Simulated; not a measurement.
# NiO2: properties at the relaxed cell, part 2 of 4

This session takes NiO2 and sets out to compute bands, density of states and charges, locate the band edges and the effective masses and compare with the cell as listed.

DFT PBE+U+D3(BJ), scalar-relativistic, plane waves, PAW.

## Step 4: Seeking the band edges over the whole zone

input.yaml reads:

```yaml
crystal:
  lattice:
    - [2.4313246746, -1.4038384543, -0.001374631]
    - [2.4313246746, 1.4038384543, -0.001374631]
    - [-1.6056540585, 0.0, 4.5065361012]
  atoms:
    - { symbol: Ni, position: [0.0, 0.0, 0.0] }
    - { symbol: O, position: [0.7367471964, 0.7367471964, 0.2119135125] }
    - { symbol: O, position: [0.2632528036, 0.2632528036, 0.7880864875] }
basis:
  ecutwfc: 420
kpoints:
  mp_grid: { grid: [12, 12, 6] }
  band_path: { path: [VBM, CBM], npoints: 2 }
hamiltonian:
  xc: pbe
  dispersion: d3bj
  hubbard: { sites: [{ species: Ni, l: d, u_eff: 6.2 }] }
scf:
  occupations: { method: gaussian, width: 0.02 }
output:
  forces: false
  stress: false
  eigenvalues: true
checkpoint:
  read: start.run
  write: ck
  compress: false
  write_wavefunctions: false
  write_every: 100000
```

Launch:

```
$ dft run input.yaml --threads 1 --pin off --max-ram 2560MiB --backend cpu --events-out ev --progress --plain --runs-dir out
```

Log, shortened:

```text
Warning: checkpoint.read: basis.xc_grid differs: saved 2, current 1 (points along each axis for each point of the dense box; where the key is left out runs that use forces, runs that use the stress, dielectric runs by a finite field, finite-displacement phonons, runs of [...]
Warning: RAYON_NUM_THREADS=1 ignored (pool sized by the plan → 1); use --threads N
Ni: projections on atomic orbitals take those of the free atom [Ne] 3s2 3p6 3d8 4s2, of charge +0.00 (hamiltonian.pseudopotentials.projection_atoms); the dataset's partial waves leave at most 1.6e-6 of an orbital's norm unspanned inside its sphere
[...]
NSCF: frozen V_eff on 40 k-points
NSCF: frozen V_eff on 32 k-points
NSCF: frozen V_eff on 18 k-points
NSCF: frozen V_eff on 16 k-points
NSCF: frozen V_eff on 3 k-points
NSCF: frozen V_eff on 4 k-points
NSCF: frozen V_eff on 3 k-points
NSCF: frozen V_eff on 3 k-points
SCF converged after 3 iterations
Free energy (F): -6968.975732 eV
[...]
E sigma→0 (E₀):  -6968.975732 eV
Fermi energy:    7.749269 eV
[...]
--- Band table (eV; the first three rows and the last of 242) ---
  k-point 0: bands = ["-96.3193", "-56.7639", "-56.7639", "-56.4762", "-11.9987", "-9.5702", "0.4768", "1.4499", "1.4507", "3.3540", "3.3541", "5.6511", "6.5106", "6.5120", "6.9429", "9.6703", "9.6719", "15.3182", "18.6596"]
[...]
Occupation matrices written to <dir>
```

It took 8.2 s on 1 thread of Intel Xeon 6975P-C (Granite Rapids), shared host; peak memory 0.46 GiB.

## Step 5: Levels beside the edges

input.yaml, as its differences from that of step 4:

```diff
@@ -13,3 +13,2 @@
   mp_grid: { grid: [12, 12, 6] }
-  band_path: { path: [VBM, CBM], npoints: 2 }
 hamiltonian:
@@ -24,2 +23,35 @@
   eigenvalues: true
+  eigenstates:
+    kpoints:
+      - [0.09375, 0.1875, -0.09375]
+      - [0.101489147, 0.195239147, -0.098860956]
+      - [0.086010853, 0.179760853, -0.088639044]
+      - [0.089281443, 0.191968557, -0.09375]
+      - [0.098218557, 0.183031443, -0.09375]
+      - [0.093745624, 0.187495624, -0.07940525]
+      - [0.093754376, 0.187504376, -0.10809475]
+      - [0.096062657, 0.19613215, -0.097363991]
+      - [0.091437343, 0.17886785, -0.090136009]
+      - [0.099219309, 0.192969309, -0.087220721]
+      - [0.088280691, 0.182030691, -0.100279279]
+      - [0.090587159, 0.190656653, -0.08360673]
+      - [0.096912841, 0.184343347, -0.10389327]
+      - [0.09563575, 0.194545595, -0.088418866]
+      - [0.09186425, 0.180454405, -0.099081134]
+      - [0.0, 0.28125, 0.226562]
+      - [0.007739147, 0.288989147, 0.221451044]
+      - [-0.007739147, 0.273510853, 0.231672956]
+      - [-0.004468557, 0.285718557, 0.226562]
+      - [0.004468557, 0.276781443, 0.226562]
+      - [-4.376e-06, 0.281245624, 0.24090675]
+      - [4.376e-06, 0.281254376, 0.21221725]
+      - [0.002312657, 0.28988215, 0.222948009]
+      - [-0.002312657, 0.27261785, 0.230175991]
+      - [0.005469309, 0.286719309, 0.233091279]
+      - [-0.005469309, 0.275780691, 0.220032721]
+      - [-0.003162841, 0.284406653, 0.23670527]
+      - [0.003162841, 0.278093347, 0.21641873]
+      - [0.00188575, 0.288295595, 0.231893134]
+      - [-0.00188575, 0.274204405, 0.221230866]
+    e_range: [-2.777583, 2.777583]
 checkpoint:
```

Launch:

```
$ dft run input.yaml --threads 1 --pin off --max-ram 2560MiB --backend cpu --events-out ev --progress --plain --runs-dir out
```

Log, shortened:

```text
[...]
NSCF: frozen V_eff on 30 k-points
SCF converged after 3 iterations
Free energy (F): -6968.975732 eV
[...]
E sigma→0 (E₀):  -6968.975732 eV
Fermi energy:    7.749269 eV
[...]
--- Band table (eV; the first three rows and the last of 242) ---
  k-point 0: bands = ["-96.3193", "-56.7639", "-56.7639", "-56.4762", "-11.9987", "-9.5702", "0.4768", "1.4499", "1.4507", "3.3540", "3.3541", "5.6511", "6.5106", "6.5120", "6.9429", "9.6703", "9.6719", "15.3182", "18.6596"]
[...]
Occupation matrices written to <dir>
```

It took 4 s on 1 thread of Intel Xeon 6975P-C (Granite Rapids), shared host; peak memory 0.44 GiB.

The search puts the valence top at k = (0.094, 0.188, -0.094) and the conduction bottom at (0.000, 0.281, 0.227), 1.28 eV apart.

Effective masses from the curvature, by central differences over 0.02 1/Å, in electron masses along Cartesian directions (n/a: flat, of the wrong sign, or not an extremum):

| carrier | band | x | y | z | [110] | [101] | [011] | [111] |
| --- | --- | --- | --- | --- | --- | --- | --- | --- |
| hole | 15 | 1.69 | 4.12 | 2.18 | 1.44 | 1.88 | 2.92 | 1.65 |
| electron | 16 | 0.86 | 0.67 | 1.20 | 0.62 | 1.04 | 0.92 | 0.79 |

## Step 6: The cell as listed, for comparison

input.yaml reads:

```yaml
crystal:
  lattice:
    - [2.4377, -1.40705, 0.0]
    - [2.4377, 1.40705, 0.0]
    - [-1.60732, 0.0, 4.52531]
  atoms:
    - { symbol: Ni, position: [0.0, 0.0, 0.0] }
    - { symbol: O, position: [0.738, 0.738, 0.231] }
    - { symbol: O, position: [0.262, 0.262, 0.769] }
basis:
  ecutwfc: 420
kpoints:
  mp_grid: { grid: [12, 12, 6] }
hamiltonian:
  xc: pbe
  dispersion: d3bj
  hubbard: { sites: [{ species: Ni, l: d, u_eff: 6.2 }] }
scf:
  occupations: { method: gaussian, width: 0.02 }
output:
  forces: true
  stress: true
  eigenvalues: true
  populations: true
```

Launch:

```
$ dft run input.yaml --threads 1 --pin off --max-ram 2560MiB --backend cpu --events-out ev --progress --plain --runs-dir out
```

Log, shortened:

```text
Warning: RAYON_NUM_THREADS=1 ignored (pool sized by the plan → 1); use --threads N
Ni: projections on atomic orbitals take those of the free atom [Ne] 3s2 3p6 3d8 4s2, of charge +0.00 (hamiltonian.pseudopotentials.projection_atoms); the dataset's partial waves leave at most 1.6e-6 of an orbital's norm unspanned inside its sphere
[...]
  P = ⅓ Tr σ = -11.1970 GPa (-111.970 kbar)
--- Band table (eV; the first three rows and the last of 242) ---
  k-point 0: bands = ["-96.3303", "-56.7396", "-56.7095", "-56.5824", "-11.6506", "-9.6856", "0.4554", "1.7832", "1.8071", "3.4284", "3.5668", "5.1679", "6.5103", "6.5770", "6.9089", "9.1024", "9.2489", "14.6973", "18.3446"]
[...]
Occupation matrices written to <dir>
--- Löwdin populations: 3 sites ---
  site symbol       q [e]
     0     Ni     16.7910
     1      O      6.5472
     2      O      6.5472
  spilling = 0.003820 (of n_electrons = 30.000000)
```

Wall time 9.4 s (1 thread of Intel Xeon 6975P-C (Granite Rapids), shared host); peak memory 0.5 GiB.

By site:

| atom | Löwdin electrons |
| --- | --- |
| Ni1 | 16.79 |
| O2 | 6.55 |
| O3 | 6.55 |

(Part 2 of 4 ends here.)
